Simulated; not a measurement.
# K3ScBr6: a trial structure relaxed, part 2 of 2

Aim: relax K3ScBr6 from this start, structure listed in a database for this formula (Fm-3m, No. 225), and see where it ends.

DFT r2SCAN, scalar-relativistic, plane waves, PAW. Earlier steps stand in the parts before.

## (4) Changed: ecutwfc 14.7 Ry, dispersion d4

input.yaml

```yaml
crystal:
  lattice:
    - [0.0, 5.6979841309, 5.6979841309]
    - [5.6979841309, 0.0, 5.6979841309]
    - [5.6979841309, 5.6979841309, 0.0]
  atoms:
    - { symbol: K, position: [0.75, 0.75, 0.75] }
    - { symbol: K, position: [0.25, 0.25, 0.25] }
    - { symbol: K, position: [0.5, 0.5, 0.5] }
    - { symbol: Sc, position: [0.0, 0.0, 0.0] }
    - { symbol: Br, position: [0.7687733436, 0.2312266564, 0.2312266564] }
    - { symbol: Br, position: [0.2312266564, 0.2312266564, 0.7687733436] }
    - { symbol: Br, position: [0.2312266564, 0.7687733436, 0.7687733436] }
    - { symbol: Br, position: [0.2312266564, 0.7687733436, 0.2312266564] }
    - { symbol: Br, position: [0.7687733436, 0.2312266564, 0.7687733436] }
    - { symbol: Br, position: [0.7687733436, 0.7687733436, 0.2312266564] }
basis:
  ecutwfc: "14.7 Ry"
kpoints:
  mp_grid: { grid: [4, 4, 4] }
hamiltonian:
  xc: r2scan
  dispersion: d4
scf:
  occupations: { method: gaussian, width: 0.02 }
output:
  forces: true
  eigenvalues: true
  stress: true
```

Launch:

```bash
dft run input.yaml --threads 1 --pin off --max-ram 2560MiB --backend cpu --events-out ev --progress --plain --runs-dir out
```

Standard output:

```text
Warning: basis.ecutwfc = 200.00368890801178 eV is below the records' recommended 500 eV, and the density's cutoff is lower with it unless basis.ecutrho_ratio is high enough to keep the records' density cutoff: compare with a run at a higher cutoff
Warning: RAYON_NUM_THREADS=1 ignored (pool sized by the plan → 1); use --threads N
Engine: dft, aarch64-unknown-linux-gnu
Pseudopotentials: kind: paw
Pseudopotential: K, paw, valence charge 9, recommended cutoff 500 eV (meta_gga), K.paw
Pseudopotential: Sc, paw, valence charge 11, recommended cutoff 500 eV (meta_gga), Sc.paw
Pseudopotential: Br, paw, valence charge 7, recommended cutoff 500 eV (meta_gga), Br.paw
Functional definition: r2SCAN
  parameter k0 = 0.174
  parameter k1 = 0.065
  parameter a1 = 4.9479
  exchange = r2scan_x(k0 = k0, k1 = k1, a1 = a1)
  correlation = r2scan_c
Crystal: 10 atoms, lattice volume = 369.993 Å³
Basis set: ecut = 200.00368890801178 eV, 2421 PW (Γ), exchange–correlation on 160×160×160 points (64 copies of the dense FFT grid, shifted against one another)
Bands: 50, of which v1, the nominal top of the filled ones, is band 40 counted from 1 (39 counted from 0)
Symmetry: 48 space group operations
Space group: Fm-3m (ITA 225), of the structure as read, at distance tolerance 7.2e-5 Å
k-points: 8 of 64
Non-local potential: K, projectors of the file, l = 0: 3, l = 1: 2, l = 2: 2
Non-local potential: Sc, projectors of the file, l = 0: 3, l = 1: 2, l = 2: 3, l = 3: 1
Non-local potential: Br, projectors of the file, l = 0: 2, l = 1: 2, l = 2: 2
PAW form: soft (Blöchl's): semilocal exchange-correlation on the pseudo side does not see the compensation charge
PAW frozen core: K, regenerated for the run's functional (the file was generated under x = pbe(κ = 0.804, μ = 0.2195149727645171), c = pbe(β = 0.06672455060314922))
PAW frozen core: Sc, regenerated for the run's functional (the file was generated under x = pbe(κ = 0.804, μ = 0.2195149727645171), c = pbe(β = 0.06672455060314922))
PAW frozen core: Br, regenerated for the run's functional (the file was generated under x = pbe(κ = 0.804, μ = 0.2195149727645171), c = pbe(β = 0.06672455060314922))
PAW one-centre angular grid: K, 302 points (default); XC on 160 Gauss nodes
PAW one-centre angular grid: Sc, 590 points (default); XC on 160 Gauss nodes
PAW one-centre angular grid: Br, 302 points (default); XC on 160 Gauss nodes
Initial density: superposition of atomic densities (neutral atoms: chi_scale 0, normalization atom), corrected by the library's trained network
Initial wavefunctions: pseudopotential atomic-orbital guess
Functional: x = r2scan, c = r2scan; τ floored in thin density (d = 2e-4 eV/Å³)
SCF iter   1: F=—  HF=-23534.360268 eV  |F-HF|=—  |Δ(HF+E_count)|=         —  Δρ=1.97e-2  dr2=8.68e-1  dr2_τ=4.12e-1  ethr=1.77e-3  ⟨swp⟩=8.1  Hψ=1883  notcnv=0  defer=1
preconditioner: auto → Resta (q_TF=auto, 2.114 Å⁻¹)  ε∞=2.6  [insulator: Δε(μ)=4.421 eV  Ē_g=12.463 eV  σ=0.020 eV  W_gap=1.00  n_scr=58 (ndim 8)  ℏωp=15.7 eV  f_vac=0.098  D(μ)=0.00/eV (n_scr^D=0)  ε∞_Penn≈2.6]
SCF iter   2: F=—  HF=-23534.306548 eV  |F-HF|=—  |Δ(HF+E_count)|=   5.37e-2  Δρ=7.66e-3  dr2=8.14e-2  dr2_τ=2.51e-2  ethr=1.09e-3  ⟨swp⟩=3.0  Hψ=873  notcnv=0  defer=33
SCF iter   3: F=—  HF=-23534.324787 eV  |F-HF|=—  |Δ(HF+E_count)|=   1.82e-2  Δρ=3.22e-3  dr2=1.00e-2  dr2_τ=4.31e-3  ethr=1.02e-4  ⟨swp⟩=2.0  Hψ=646  notcnv=0  defer=17
automatic band count: iteration 3 solves 48 bands in place of 50: the levels show a gap, and the empty bands left out lie too high to hold charge; the band table lists the bands solved (type scf.n_extra_bands for more)
SCF iter   4: F=—  HF=-23534.333950 eV  |F-HF|=—  |Δ(HF+E_count)|=   9.16e-3  Δρ=5.93e-4  dr2=6.01e-4  dr2_τ=2.00e-4  ethr=1.25e-5  ⟨swp⟩=2.0  Hψ=726  notcnv=0  defer=17
SCF iter   5: F=—  HF=-23534.334350 eV  |F-HF|=—  |Δ(HF+E_count)|=   4.00e-4  Δρ=4.58e-5  dr2=1.67e-5  dr2_τ=1.03e-6  ethr=7.51e-7  ⟨swp⟩=3.0  Hψ=675  notcnv=0  defer=17
SCF iter   6: F=—  HF=-23534.334351 eV  |F-HF|=—  |Δ(HF+E_count)|=   1.27e-6  Δρ=8.16e-6  dr2=1.79e-7  dr2_τ=2.62e-8  ethr=2.09e-8  ⟨swp⟩=2.5  Hψ=587  notcnv=0  defer=17
SCF iter   7: F=-23534.334352 eV  HF=-23534.334352 eV  |F-HF|=8.27e-9  |Δ(HF+E_count)|=   3.38e-7  Δρ=1.29e-6  dr2=6.23e-9  dr2_τ=6.11e-10  ethr=1.25e-10  ⟨swp⟩=11.9  Hψ=1542  notcnv=0
SCF 1 converged in 7 iterations: F = -23534.334352 eV  dr2 = 6.23e-9
SCF converged after 7 iterations
Free energy (F): -23534.334352 eV
Harris-Foulkes:  -23534.334352 eV  (|F-HF|=8.27e-9)
Internal energy: -23534.334352 eV  (E = F + TS)
E sigma→0 (E₀):  -23534.334352 eV
Fermi energy:    2.841444 eV
--- Per-component energies (eV) ---
  E_band       = -803.089256
  E_kinetic    = 1814.835822
  E_local      = -4801.130399  (includes V_loc(G=0)·N_el)
  E_nonlocal   = 538.853356
  E_hartree    = 1608.032598
  E_xc         = -2005.949573
  E_vxc        = -1389.751114  (∫ρ·V_xc dr)
  E_paw        = -16948.574257  (= ΣΔE_a)
  E_vpaw       = -261.205905  (= ΣTr[D̂ρ^β])
  E_aug_tail   = -0.000372  (compensation charges beyond the density's cutoff)
  E_vtau       = 79.242859  (kinetic-family band-sum trace: ∫τ·v_τ [+ j·A + Jᵃ·Aᵃ] dr)
  E_ewald      = -3738.026944
  E_disp       = -0.598374  (pairwise vdW)
  E_core_change = -1.776209  (= ΣΔE_core)
  E_smearing   = -0.000000  (= −TS)
  E_closure    = 0.000000  (closes the sum)
  Σ components = -23534.334352   (vs F -23534.334352, Δ=0.00e0)
--- Forces (eV/Å), atoms counted from 1 ---
  atom   1  K      0.00000000     0.00000000     0.00000000
  atom   2  K      0.00000000     0.00000000     0.00000000
  atom   3  K      0.00000000    -0.00000000     0.00000000
  atom   4  Sc     0.00000000    -0.00000000    -0.00000000
  atom   5  Br    -0.00618176    -0.00000000     0.00000000
  atom   6  Br    -0.00000000     0.00000000    -0.00618176
  atom   7  Br     0.00618176     0.00000000    -0.00000000
  atom   8  Br     0.00000000    -0.00618176     0.00000000
  atom   9  Br    -0.00000000     0.00618176    -0.00000000
  atom  10  Br     0.00000000     0.00000000     0.00618176
  max |Σ_I F_I| component: 8.38e-18 eV/Å
--- Stress (GPa, compression-positive) ---
       -0.204876      -0.000000       0.000000
       -0.000000      -0.204876       0.000000
        0.000000      -0.000000      -0.204876
  P = ⅓ Tr σ = -0.2049 GPa (-2.049 kbar)
--- Band table (eV; the first three rows and the last of 8) ---
  k-point 0: bands = ["-50.5533", "-29.4671", "-29.4654", "-28.2446", "-27.7876", "-27.7876", "-27.7876", "-12.3306", "-12.0985", "-12.0985", "-12.0985", "-12.0140", "-12.0140", "-12.0140", "-12.0136", "-12.0136", "-12.0136", "-11.9107", "-11.9107", "-10.7652", "-10.7652", "-10.7652", "-2.0412", "-0.9588", "-0.9588", "-0.9588", "-0.9434", "-0.9434", "-0.9434", "-0.6836", "-0.6836", "0.3567", "0.3567", "0.3567", "0.6594", "0.6594", "0.6594", "0.9920", "0.9920", "0.9920", "4.6988", "4.6988", "4.6988", "5.6981", "6.1685", "6.1685", "6.9563", "7.9194"]
  k-point 1: bands = ["-50.5528", "-29.4641", "-29.4607", "-28.2405", "-27.7566", "-27.7540", "-27.7540", "-12.3402", "-12.0712", "-12.0540", "-12.0540", "-12.0189", "-12.0189", "-11.9862", "-11.9788", "-11.9788", "-11.9611", "-11.8857", "-11.8857", "-10.7648", "-10.7483", "-10.7483", "-1.8767", "-1.0315", "-0.8972", "-0.8779", "-0.8779", "-0.8610", "-0.8610", "-0.6566", "-0.6566", "0.2156", "0.2156", "0.3318", "0.4198", "0.5992", "0.5992", "0.8674", "0.8674", "0.9159", "4.7784", "4.8289", "4.8289", "6.1705", "6.2120", "6.2120", "7.2566", "8.1973"]
  k-point 2: bands = ["-50.5528", "-29.4622", "-29.4622", "-28.2402", "-27.7570", "-27.7570", "-27.7428", "-12.3611", "-12.0901", "-12.0517", "-12.0517", "-12.0270", "-12.0270", "-11.9813", "-11.9687", "-11.9687", "-11.8944", "-11.8889", "-11.8889", "-10.7851", "-10.7441", "-10.7441", "-1.6561", "-1.1656", "-0.7851", "-0.7851", "-0.7813", "-0.7813", "-0.7793", "-0.6012", "-0.6012", "-0.0532", "0.0139", "0.0139", "0.5110", "0.5740", "0.5740", "0.7223", "0.7223", "0.8083", "4.8398", "4.8982", "4.8982", "6.2525", "6.2525", "7.0923", "7.2084", "8.2214"]
  k-point 7: bands = ["-50.5528", "-29.4615", "-29.4615", "-28.2393", "-27.7488", "-27.7488", "-27.7424", "-12.3544", "-12.0977", "-12.0977", "-12.0631", "-12.0020", "-12.0019", "-11.9780", "-11.9693", "-11.9693", "-11.9299", "-11.8698", "-11.8315", "-10.7492", "-10.7394", "-10.7394", "-1.6590", "-1.1044", "-0.8291", "-0.8291", "-0.7560", "-0.7094", "-0.7094", "-0.6861", "-0.5214", "0.1120", "0.1120", "0.2173", "0.3533", "0.3533", "0.3810", "0.4482", "0.7742", "0.7742", "4.8943", "4.8943", "5.0088", "5.9347", "6.2401", "7.7583", "7.7583", "8.0526"]
```

Wall time 8.3 s (1 thread of Arm Neoverse V1, shared host); peak memory 0.64 GiB.

| run | ending | energy change | pressure (GPa) | gap (eV) | force (eV/Å) | cycles | time |
| --- | --- | --- | --- | --- | --- | --- | --- |
| step 3 | converged | 0 | 0.0 | 3.69 | 0.00 | - | 97 s |
| variant | converged | +1.02 eV/atom (dispersion and other settings together) | -0.2 | 3.70 | 0.01 | 7 | 8.3 s |

Changing the cutoff and dispersion term moves the energy by +1.02 eV/atom. The log warns that the cutoff is under what these potentials recommend, so the shift holds truncation error.

## (5) Results

The summary covers parts 1 to 2. Changes of volume or cell count from the first structure of part 1.

```
           quantity                                                                         value
cell (conventional)  a = 11.396 Å, b = 11.396 Å, c = 11.396 Å, α = 90.00°, β = 90.00°, γ = 90.00°
        space group                                                               Fm-3m (No. 225)
             volume                                                                 37.00 Å³/atom
    gap on the mesh                                                                       3.69 eV
```

What this shows: The space group stayed Fm-3m, and from the first guess the volume went from 37.01 to 37.00 Å³/atom.

These are semilocal Kohn-Sham gaps, which aren't the measured quantity. Such gaps usually fall short of the measured ones.
